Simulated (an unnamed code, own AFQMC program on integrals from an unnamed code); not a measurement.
# TiCH3Cl3O (singlet): AFQMC on the coupled-cluster ladder, def2-SVP

Aim: compute TiCH3Cl3O (singlet) with auxiliary-field quantum Monte Carlo on the same integrals as coupled cluster, and set the energies side by side.

Computed with the unnamed code, Gaussian basis, and an in-house AFQMC program on its integrals; all values are calculated. Level: def2-SVP, frozen cores.

The runs, in order: CCSD(T) on RHF; CCSD(T) on RHF; PBE (unrestricted); r2SCAN (unrestricted); PBE0 (unrestricted); B3LYP (unrestricted); CCSD(T) on RHF; wB97M-V (unrestricted); PBE (unrestricted); r2SCAN (unrestricted); PBE0 (unrestricted); B3LYP (unrestricted); wB97M-V (unrestricted); B2PLYP (unrestricted); B2PLYP (unrestricted); Phaseless AFQMC, CISD trial on RHF; Phaseless AFQMC, single-determinant trial on RHF; UHF.

4 further runs of the same task are left out: 4 that didn't finish.

**1. What is computed**

The geometry is a PBE0/def2-SVP stationary point (not a proven minimum).

9 atoms, charge 0, spin multiplicity 1.

Atoms are counted from 1 here; the program's logs count them from 0.

Bond lengths: C1–O2 1.391 Å, C1–H7 1.102 Å, C1–H8 1.101 Å, C1–H9 1.102 Å, O2–Ti3 1.710 Å, Ti3–Cl4 2.182 Å, Ti3–Cl5 2.182 Å, Ti3–Cl6 2.182 Å. Angles: O2–C1–H7 109.7°, O2–C1–H8 109.7°, O2–C1–H9 109.7°, H7–C1–H8 109.2°, H7–C1–H9 109.2°, H8–C1–H9 109.2°, C1–O2–Ti3 179.7°, O2–Ti3–Cl4 108.5°, O2–Ti3–Cl5 108.4°, O2–Ti3–Cl6 108.5°, Cl4–Ti3–Cl5 110.4°, Cl4–Ti3–Cl6 110.4°, Cl5–Ti3–Cl6 110.5°.

**2. CCSD(T) on RHF**

File in.yaml:

```yaml
crystal:
  periodic: [false, false, false]
  atoms:
    - {symbol: C, position_ang: [0.271276, -1.388475, 0.837404]}
    - {symbol: O, position_ang: [0.046383, -0.216365, 0.122963]}
    - {symbol: Ti, position_ang: [-0.223881, 1.228196, -0.750547]}
    - {symbol: Cl, position_ang: [-1.887202, 0.905373, -2.125774]}
    - {symbol: Cl, position_ang: [1.593244, 1.716666, -1.855454]}
    - {symbol: Cl, position_ang: [-0.705500, 2.813903, 0.669044]}
    - {symbol: H, position_ang: [1.293309, -1.751260, 0.644658]}
    - {symbol: H, position_ang: [-0.451570, -2.158745, 0.525207]}
    - {symbol: H, position_ang: [0.152442, -1.195694, 1.915399]}
basis:
  gaussian: {orbitals: def2-SVP}
magnetization: {spin_polarized: false}
correlation: {method: ccsd_t, electrons: outside_noble_gas, hamiltonian_folder: ham}
```

On the command line:

```
$ dft run in.yaml --threads 1 --pin off --events-out ev --progress --plain --max-ram 15360MiB --backend cuda --devices 0, --max-vram 18GiB
```

Standard output, shortened:

```text
Functional definition: HF
  name "HF"
  cite "Fock, Z. Phys. 61, 126 (1930) doi:10.1007/BF01340294"
  parent pbe
[...]
1254 factors; integrals over basis functions are off by at most 1.5e-3 eV
[...]
mean field -63701.26944110 eV, -2340.9784736894 hartree, gradient 1.6e-6 eV, S^2 0.000000; 0 other end points of the search recorded, 0 dependent functions left out
26 core orbitals not correlated: weight in the atoms' cores, before any rotation towards them, 0.990 or more for the frozen orbitals, at most 0.006 for the correlated occupied ones
reference -63701.26944110 eV, -2340.9784736894 hartree; 19, 19 occupied and 83, 83 virtual orbitals, 1254 factors
second order -23.97313058 eV of doubles, -0.00000000 eV of singles
cycle   1  -23.29667315 eV  change    6.8e-1 eV  update   2.8e-1
[...]
cycle  12  -24.65674165 eV  change    4.4e-5 eV  update   2.2e-5
perturbative correction -1.22754832 eV, -0.0451115689 hartree
Total energy: -63727.15373108 eV, -2341.9297038008 hartree
```

It took 1.8 s on 1 × NVIDIA H100 80GB HBM3 with 1 thread of AMD EPYC 7R13 (Zen 3), shared host; peak host memory 0.81 GiB.

From the report: correlation -25.8843 eV; T1 0.024; largest double amplitude 0.04.

This run also writes the integrals to the folder ham.

**3. CCSD(T) on RHF**

in.yaml: that of step 2 with these lines changed.

```diff
@@ -13,4 +13,4 @@
 basis:
-  gaussian: {orbitals: def2-SVP}
+  gaussian: {orbitals: def2-TZVPP}
 magnetization: {spin_polarized: false}
-correlation: {method: ccsd_t, electrons: outside_noble_gas, hamiltonian_folder: ham}
+correlation: {method: ccsd_t, electrons: outside_noble_gas}
```

Same command.

Standard output, shortened:

```text
Functional definition: HF
  name "HF"
  cite "Fock, Z. Phys. 61, 126 (1930) doi:10.1007/BF01340294"
  parent pbe
[...]
1824 factors; integrals over basis functions are off by at most 1.1e-3 eV
[...]
mean field -63721.32996804 eV, -2341.7156844567 hartree, gradient 4.5e-6 eV, S^2 0.000000; 0 other end points of the search recorded, 0 dependent functions left out
26 core orbitals not correlated: weight in the atoms' cores, before any rotation towards them, 0.989 or more for the frozen orbitals, at most 0.007 for the correlated occupied ones
reference -63721.32996804 eV, -2341.7156844567 hartree; 19, 19 occupied and 249, 249 virtual orbitals, 1824 factors
second order -31.25002151 eV of doubles, -0.00000000 eV of singles
cycle   1  -30.64629013 eV  change    6.0e-1 eV  update   2.6e-1
[...]
cycle  13  -32.08957349 eV  change   -3.2e-5 eV  update   9.5e-6
perturbative correction -1.89220320 eV, -0.0695371848 hartree
Total energy: -63755.31174472 eV, -2342.9644917161 hartree
```

It took 5.5 s on 1 × NVIDIA H100 80GB HBM3 with 1 thread of AMD EPYC 7R13 (Zen 3), shared host; peak host memory 0.87 GiB.

From the report: correlation -33.9818 eV; T1 0.022; largest double amplitude 0.03.

**4. PBE (unrestricted)**

in.yaml: that of step 3 with these lines changed.

```diff
@@ -13,4 +13,5 @@
 basis:
-  gaussian: {orbitals: def2-TZVPP}
-magnetization: {spin_polarized: false}
-correlation: {method: ccsd_t, electrons: outside_noble_gas}
+  gaussian: {orbitals: def2-SVP}
+magnetization: {spin_polarized: true, initial_magnetization: 0}
+hamiltonian: {xc: {name: PBE}}
+output: {orbitals: {seedname: orbitals}}
```

On the command line:

```
$ dft run in.yaml --threads 1 --pin off --events-out ev --progress --plain --max-ram 5120MiB --backend cpu
```

Standard output:

```text
Functional definition: PBE
  name "PBE"
  cite "Perdew, Burke & Ernzerhof, Phys. Rev. Lett. 77, 3865 (1996) doi:10.1103/PhysRevLett.77.3865"
  parent pbe
  parameter kappa = 0.804
  parameter beta = 0.06672455060314922
  exchange = pbe_x(kappa = kappa, mu = beta*pi^2/3)
  correlation = pbe_c(beta = beta)
1440 factors; their error is unknown
mean field evaluation 1: about -63774.6692 eV, gradient 4.0e1 eV
mean field evaluation 2: about -63643.9434 eV, gradient 1.8e2 eV
mean field evaluation 4: about -63758.0178 eV, gradient 8.0e1 eV
mean field evaluation 8: about -63781.6027 eV, gradient 7.5e-2 eV
mean field -63781.60273362 eV, -2343.9306677374 hartree, gradient 1.8e-5 eV, S^2 0.000000; 0 other end points of the search recorded, 0 dependent functions left out
reference -63781.60283298 eV, -2343.9306713890 hartree; 45, 45 occupied and 83, 83 virtual orbitals, 1440 factors
Total energy: -63781.60283298 eV, -2343.9306713890 hartree
```

Run time: 7.5 s. Hardware: 1 thread of AMD EPYC 7R13 (Zen 3), shared host; peak memory 0.74 GiB.

From the report: ⟨S²⟩ of the determinant 0.000 (pure singlet: 0.00).

**5. r2SCAN (unrestricted)**

in.yaml: that of step 4 with these lines changed.

```diff
@@ -15,3 +15,2 @@
 magnetization: {spin_polarized: true, initial_magnetization: 0}
-hamiltonian: {xc: {name: PBE}}
-output: {orbitals: {seedname: orbitals}}
+hamiltonian: {xc: {name: r2SCAN}}
```

Same command.

Standard output:

```text
Functional definition: r2SCAN
  name "r2SCAN"
  cite "Furness, Kaplan, Ning, Perdew & Sun, J. Phys. Chem. Lett. 11, 8208 (2020) doi:10.1021/acs.jpclett.0c02405"
  cite "Furness, Kaplan, Ning, Perdew & Sun, J. Phys. Chem. Lett. 11, 9248 (2020) doi:10.1021/acs.jpclett.0c03077"
  parent r2scan
  parameter k0 = 0.174
  parameter k1 = 0.065
  parameter a1 = 4.9479
  exchange = r2scan_x(k0 = k0, k1 = k1, a1 = a1)
  correlation = r2scan_c
1440 factors; their error is unknown
mean field evaluation 1: about -63796.1853 eV, gradient 3.7e1 eV
mean field evaluation 2: about -63636.7580 eV, gradient 2.0e2 eV
mean field evaluation 4: about -63790.9485 eV, gradient 5.2e1 eV
mean field evaluation 8: about -63802.1081 eV, gradient 1.7e-1 eV
mean field evaluation 16: about -63802.0422 eV, gradient 5.3e-4 eV
mean field -63802.04224999 eV, -2344.6818061095 hartree, gradient 2.6e-5 eV, S^2 0.000000; 0 other end points of the search recorded, 0 dependent functions left out
reference -63802.04229939 eV, -2344.6818079250 hartree; 45, 45 occupied and 83, 83 virtual orbitals, 1440 factors
Total energy: -63802.04229939 eV, -2344.6818079250 hartree
```

Wall time 17 s (1 thread of AMD EPYC 7R13 (Zen 3), shared host); peak memory 0.74 GiB.

From the report: ⟨S²⟩ of the determinant 0.000 (pure singlet: 0.00).

**6. PBE0 (unrestricted)**

in.yaml: that of step 5 with these lines changed.

```diff
@@ -15,2 +15,3 @@
 magnetization: {spin_polarized: true, initial_magnetization: 0}
-hamiltonian: {xc: {name: r2SCAN}}
+hamiltonian: {xc: {name: PBE0}}
+output: {orbitals: {seedname: orbitals}}
```

Launched as before.

Standard output:

```text
Functional definition: PBE0
  name "PBE0"
  cite "Adamo & Barone, J. Chem. Phys. 110, 6158 (1999) doi:10.1063/1.478522"
  cite "Perdew, Burke & Ernzerhof, Phys. Rev. Lett. 77, 3865 (1996) doi:10.1103/PhysRevLett.77.3865"
  parent pbe
  parameter a = 0.25
  parameter kappa = 0.804
  parameter beta = 0.06672455060314922
  exchange = (1 - a)*pbe_x(kappa = kappa, mu = beta*pi^2/3) + a*exact_x
  correlation = pbe_c(beta = beta)
1254 factors; integrals over basis functions are off by at most 1.5e-3 eV
mean field evaluation 1: about -63778.3961 eV, gradient 3.8e1 eV
mean field evaluation 2: about -63594.8158 eV, gradient 2.3e2 eV
mean field evaluation 4: about -63783.8398 eV, gradient 1.3e1 eV
mean field evaluation 8: about -63784.7916 eV, gradient 7.7e-1 eV
mean field evaluation 16: about -63784.7951 eV, gradient 1.5e-4 eV
mean field -63784.79511404 eV, -2344.0479855541 hartree, gradient 5.2e-5 eV, S^2 0.000000; 0 other end points of the search recorded, 0 dependent functions left out
reference -63784.79518940 eV, -2344.0479883235 hartree; 45, 45 occupied and 83, 83 virtual orbitals, 1254 factors
Total energy: -63784.79518940 eV, -2344.0479883235 hartree
```

It took 11 s on 1 thread of AMD EPYC 7R13 (Zen 3), shared host; peak memory 0.74 GiB.

From the report: ⟨S²⟩ of the determinant 0.000 (pure singlet: 0.00).

**7. B3LYP (unrestricted)**

in.yaml: that of step 6 with these lines changed.

```diff
@@ -15,3 +15,2 @@
 magnetization: {spin_polarized: true, initial_magnetization: 0}
-hamiltonian: {xc: {name: PBE0}}
-output: {orbitals: {seedname: orbitals}}
+hamiltonian: {xc: {name: B3LYP}}
```

Launched as before.

Standard output, shortened:

```text
Functional definition: B3LYP
  name "B3LYP"
  cite "Stephens, Devlin, Chabalowski & Frisch, J. Phys. Chem. 98, 11623 (1994) doi:10.1021/j100096a001"
  cite "Becke, Phys. Rev. A 38, 3098 (1988) doi:10.1103/PhysRevA.38.3098"
  cite "Lee, Yang & Parr, Phys. Rev. B 37, 785 (1988) doi:10.1103/PhysRevB.37.785"
  cite "Vosko, Wilk & Nusair, Can. J. Phys. 58, 1200 (1980) doi:10.1139/p80-159"
[...]
1254 factors; integrals over basis functions are off by at most 1.5e-3 eV
[...]
mean field -63807.75343642 eV, -2344.8916883398 hartree, gradient 2.9e-5 eV, S^2 0.000000; 0 other end points of the search recorded, 0 dependent functions left out
reference -63807.75380647 eV, -2344.8917019390 hartree; 45, 45 occupied and 83, 83 virtual orbitals, 1254 factors
Total energy: -63807.75380647 eV, -2344.8917019390 hartree
```

It took 12 s on 1 thread of AMD EPYC 7R13 (Zen 3), shared host; peak memory 0.74 GiB.

From the report: ⟨S²⟩ of the determinant 0.000 (pure singlet: 0.00).

**8. CCSD(T) on RHF**

in.yaml: that of step 7 with these lines changed.

```diff
@@ -13,4 +13,4 @@
 basis:
-  gaussian: {orbitals: def2-SVP}
-magnetization: {spin_polarized: true, initial_magnetization: 0}
-hamiltonian: {xc: {name: B3LYP}}
+  gaussian: {orbitals: "def2-QZVPP.json"}
+magnetization: {spin_polarized: false}
+correlation: {method: ccsd_t, electrons: outside_noble_gas}
```

On the command line:

```
$ dft run in.yaml --threads 1 --pin off --events-out ev --progress --plain --max-ram 15360MiB --backend cuda --devices 0, --max-vram 18GiB
```

Standard output, shortened:

```text
Functional definition: HF
  name "HF"
  cite "Fock, Z. Phys. 61, 126 (1930) doi:10.1007/BF01340294"
  parent pbe
[...]
3083 factors; integrals over basis functions are off by at most 7.9e-4 eV
[...]
mean field -63722.92491803 eV, -2341.7742977877 hartree, gradient 5.3e-6 eV, S^2 0.000000; 0 other end points of the search recorded, 0 dependent functions left out
26 core orbitals not correlated: weight in the atoms' cores, before any rotation towards them, 0.989 or more for the frozen orbitals, at most 0.007 for the correlated occupied ones
reference -63722.92491803 eV, -2341.7742977877 hartree; 19, 19 occupied and 462, 462 virtual orbitals, 3083 factors
second order -33.81094957 eV of doubles, -0.00000000 eV of singles
cycle   1  -32.94173360 eV  change    8.7e-1 eV  update   2.6e-1
[...]
cycle  13  -34.40254615 eV  change   -3.1e-5 eV  update   9.5e-6
perturbative correction -2.10244083 eV, -0.0772632753 hartree
Total energy: -63759.42990500 eV, -2343.1158313149 hartree
```

Wall time 75 s (1 × NVIDIA H100 80GB HBM3 with 1 thread of AMD EPYC 7R13 (Zen 3), shared host); peak host memory 2.9 GiB.

From the report: correlation -36.5050 eV; T1 0.021; largest double amplitude 0.03.

**9. wB97M-V (unrestricted)**

in.yaml: that of step 8 with these lines changed.

```diff
@@ -13,4 +13,5 @@
 basis:
-  gaussian: {orbitals: "def2-QZVPP.json"}
-magnetization: {spin_polarized: false}
-correlation: {method: ccsd_t, electrons: outside_noble_gas}
+  gaussian: {orbitals: def2-SVP}
+magnetization: {spin_polarized: true, initial_magnetization: 0}
+hamiltonian: {xc: {name: wB97M-V}}
+output: {orbitals: {seedname: orbitals}}
```

On the command line:

```
$ dft run in.yaml --threads 1 --pin off --events-out ev --progress --plain --max-ram 5120MiB --backend cpu
```

Standard output, shortened:

```text
Functional definition: wB97M-V
  name "wB97M-V"
  cite "Mardirossian & Head-Gordon, J. Chem. Phys. 144, 214110 (2016) doi:10.1063/1.4952647"
  cite "Becke, J. Chem. Phys. 107, 8554 (1997) doi:10.1063/1.475007"
  cite "Vydrov & Van Voorhis, J. Chem. Phys. 133, 244103 (2010) doi:10.1063/1.3521275"
  # Of w^i u^j: cxij and so on, Table III.
[...]
  gx(w, u) = 1 - cx + cx01*u + cx10*w
  gss(w, u) = css00 + css04*u^4 + css10*w + css20*w^2 + css43*w^4*u^3
  gos(w, u) = cos00 + cos10*w + (cos20 + cos21*u)*w^2 + (cos60 + cos61*u)*w^6
[...]
      + integral(e_c_pw_mod_opposite_spin*gos(b97_w_opposite, b97_u_opposite)) + vv10(b, c)
1254 factors; integrals over basis functions are off by at most 1.5e-3 eV
265 factors; integrals over basis functions are off by at most 1.2e-4 eV
[...]
mean field -63801.38725772 eV, -2344.6577355877 hartree, gradient 7.1e-5 eV, S^2 0.000000; 0 other end points of the search recorded, 0 dependent functions left out
reference -63801.38737284 eV, -2344.6577398184 hartree; 45, 45 occupied and 83, 83 virtual orbitals, 1254 factors
Total energy: -63801.38737284 eV, -2344.6577398184 hartree
```

Run time: 36 s. Hardware: 1 thread of AMD EPYC 7R13 (Zen 3), shared host; peak memory 0.91 GiB.

From the report: ⟨S²⟩ of the determinant 0.000 (pure singlet: 0.00).

**10. PBE (unrestricted)**

in.yaml: that of step 9 with these lines changed.

```diff
@@ -13,5 +13,5 @@
 basis:
-  gaussian: {orbitals: def2-SVP}
+  gaussian: {orbitals: def2-TZVP}
 magnetization: {spin_polarized: true, initial_magnetization: 0}
-hamiltonian: {xc: {name: wB97M-V}}
+hamiltonian: {xc: {name: PBE}}
 output: {orbitals: {seedname: orbitals}}
```

On the command line:

```
$ dft run in.yaml --threads 1 --pin off --events-out ev --progress --plain --max-ram 15360MiB --backend cuda --devices 0, --max-vram 18GiB
```

Standard output:

```text
Functional definition: PBE
  name "PBE"
  cite "Perdew, Burke & Ernzerhof, Phys. Rev. Lett. 77, 3865 (1996) doi:10.1103/PhysRevLett.77.3865"
  parent pbe
  parameter kappa = 0.804
  parameter beta = 0.06672455060314922
  exchange = pbe_x(kappa = kappa, mu = beta*pi^2/3)
  correlation = pbe_c(beta = beta)
1644 factors; their error is unknown
mean field evaluation 1: about -63789.4708 eV, gradient 5.3e1 eV
mean field evaluation 2: about -63723.3022 eV, gradient 1.3e2 eV
mean field evaluation 4: about -63789.1319 eV, gradient 6.3e1 eV
mean field evaluation 8: about -63801.3156 eV, gradient 3.7e-1 eV
mean field evaluation 16: about -63801.2942 eV, gradient 1.6e-3 eV
mean field -63801.29417638 eV, -2344.6543149114 hartree, gradient 4.6e-5 eV, S^2 0.000000; 0 other end points of the search recorded, 0 dependent functions left out
reference -63801.29422640 eV, -2344.6543167496 hartree; 45, 45 occupied and 191, 191 virtual orbitals, 1644 factors
Total energy: -63801.29422640 eV, -2344.6543167496 hartree
```

Wall time 2 s (1 × NVIDIA H100 80GB HBM3 with 1 thread of AMD EPYC 7R13 (Zen 3), shared host); peak host memory 0.87 GiB.

From the report: ⟨S²⟩ of the determinant 0.000 (pure singlet: 0.00).

**11. r2SCAN (unrestricted)**

in.yaml: that of step 10 with these lines changed.

```diff
@@ -15,3 +15,2 @@
 magnetization: {spin_polarized: true, initial_magnetization: 0}
-hamiltonian: {xc: {name: PBE}}
-output: {orbitals: {seedname: orbitals}}
+hamiltonian: {xc: {name: r2SCAN}}
```

Same command.

Standard output:

```text
Functional definition: r2SCAN
  name "r2SCAN"
  cite "Furness, Kaplan, Ning, Perdew & Sun, J. Phys. Chem. Lett. 11, 8208 (2020) doi:10.1021/acs.jpclett.0c02405"
  cite "Furness, Kaplan, Ning, Perdew & Sun, J. Phys. Chem. Lett. 11, 9248 (2020) doi:10.1021/acs.jpclett.0c03077"
  parent r2scan
  parameter k0 = 0.174
  parameter k1 = 0.065
  parameter a1 = 4.9479
  exchange = r2scan_x(k0 = k0, k1 = k1, a1 = a1)
  correlation = r2scan_c
1644 factors; their error is unknown
mean field evaluation 1: about -63812.9407 eV, gradient 4.5e1 eV
mean field evaluation 2: about -63747.6043 eV, gradient 1.3e2 eV
mean field evaluation 4: about -63812.8914 eV, gradient 5.0e1 eV
mean field evaluation 8: about -63821.3431 eV, gradient 2.5e-1 eV
mean field -63821.34322467 eV, -2345.3911038465 hartree, gradient 2.0e-5 eV, S^2 0.000000; 0 other end points of the search recorded, 0 dependent functions left out
reference -63821.34324115 eV, -2345.3911044521 hartree; 45, 45 occupied and 191, 191 virtual orbitals, 1644 factors
Total energy: -63821.34324115 eV, -2345.3911044521 hartree
```

Run time: 2.9 s. Hardware: 1 × NVIDIA H100 80GB HBM3 with 1 thread of AMD EPYC 7R13 (Zen 3), shared host; peak host memory 0.95 GiB.

From the report: ⟨S²⟩ of the determinant 0.000 (pure singlet: 0.00).

**12. PBE0 (unrestricted)**

in.yaml: that of step 11 with these lines changed.

```diff
@@ -15,2 +15,3 @@
 magnetization: {spin_polarized: true, initial_magnetization: 0}
-hamiltonian: {xc: {name: r2SCAN}}
+hamiltonian: {xc: {name: PBE0}}
+output: {orbitals: {seedname: orbitals}}
```

Launched as before.

Standard output:

```text
Functional definition: PBE0
  name "PBE0"
  cite "Adamo & Barone, J. Chem. Phys. 110, 6158 (1999) doi:10.1063/1.478522"
  cite "Perdew, Burke & Ernzerhof, Phys. Rev. Lett. 77, 3865 (1996) doi:10.1103/PhysRevLett.77.3865"
  parent pbe
  parameter a = 0.25
  parameter kappa = 0.804
  parameter beta = 0.06672455060314922
  exchange = (1 - a)*pbe_x(kappa = kappa, mu = beta*pi^2/3) + a*exact_x
  correlation = pbe_c(beta = beta)
1733 factors; their error is unknown
mean field evaluation 1: about -63797.9145 eV, gradient 4.1e1 eV
mean field evaluation 2: about -63705.7268 eV, gradient 1.8e2 eV
mean field evaluation 4: about -63801.9522 eV, gradient 2.4e1 eV
mean field evaluation 8: about -63804.1054 eV, gradient 2.7e-1 eV
mean field evaluation 16: about -63804.3382 eV, gradient 2.3e-4 eV
mean field -63804.33820174 eV, -2344.7661807802 hartree, gradient 3.0e-5 eV, S^2 0.000000; 0 other end points of the search recorded, 0 dependent functions left out
reference -63804.33823898 eV, -2344.7661821489 hartree; 45, 45 occupied and 191, 191 virtual orbitals, 1733 factors
Total energy: -63804.33823898 eV, -2344.7661821489 hartree
```

Run time: 2.2 s. Hardware: 1 × NVIDIA H100 80GB HBM3 with 1 thread of AMD EPYC 7R13 (Zen 3), shared host; peak host memory 0.87 GiB.

From the report: ⟨S²⟩ of the determinant 0.000 (pure singlet: 0.00).

**13. B3LYP (unrestricted)**

in.yaml: that of step 12 with these lines changed.

```diff
@@ -15,3 +15,2 @@
 magnetization: {spin_polarized: true, initial_magnetization: 0}
-hamiltonian: {xc: {name: PBE0}}
-output: {orbitals: {seedname: orbitals}}
+hamiltonian: {xc: {name: B3LYP}}
```

Same command.

Standard output, shortened:

```text
Functional definition: B3LYP
  name "B3LYP"
  cite "Stephens, Devlin, Chabalowski & Frisch, J. Phys. Chem. 98, 11623 (1994) doi:10.1021/j100096a001"
  cite "Becke, Phys. Rev. A 38, 3098 (1988) doi:10.1103/PhysRevA.38.3098"
  cite "Lee, Yang & Parr, Phys. Rev. B 37, 785 (1988) doi:10.1103/PhysRevB.37.785"
  cite "Vosko, Wilk & Nusair, Can. J. Phys. 58, 1200 (1980) doi:10.1139/p80-159"
[...]
1715 factors; their error is unknown
[...]
mean field -63827.53721364 eV, -2345.6187287428 hartree, gradient 3.6e-5 eV, S^2 0.000000; 0 other end points of the search recorded, 0 dependent functions left out
reference -63827.53752652 eV, -2345.6187402407 hartree; 45, 45 occupied and 191, 191 virtual orbitals, 1715 factors
Total energy: -63827.53752652 eV, -2345.6187402407 hartree
```

Run time: 2.3 s. Hardware: 1 × NVIDIA H100 80GB HBM3 with 1 thread of AMD EPYC 7R13 (Zen 3), shared host; peak host memory 0.86 GiB.

From the report: ⟨S²⟩ of the determinant 0.000 (pure singlet: 0.00).

(Part 1 of 2 ends here.)
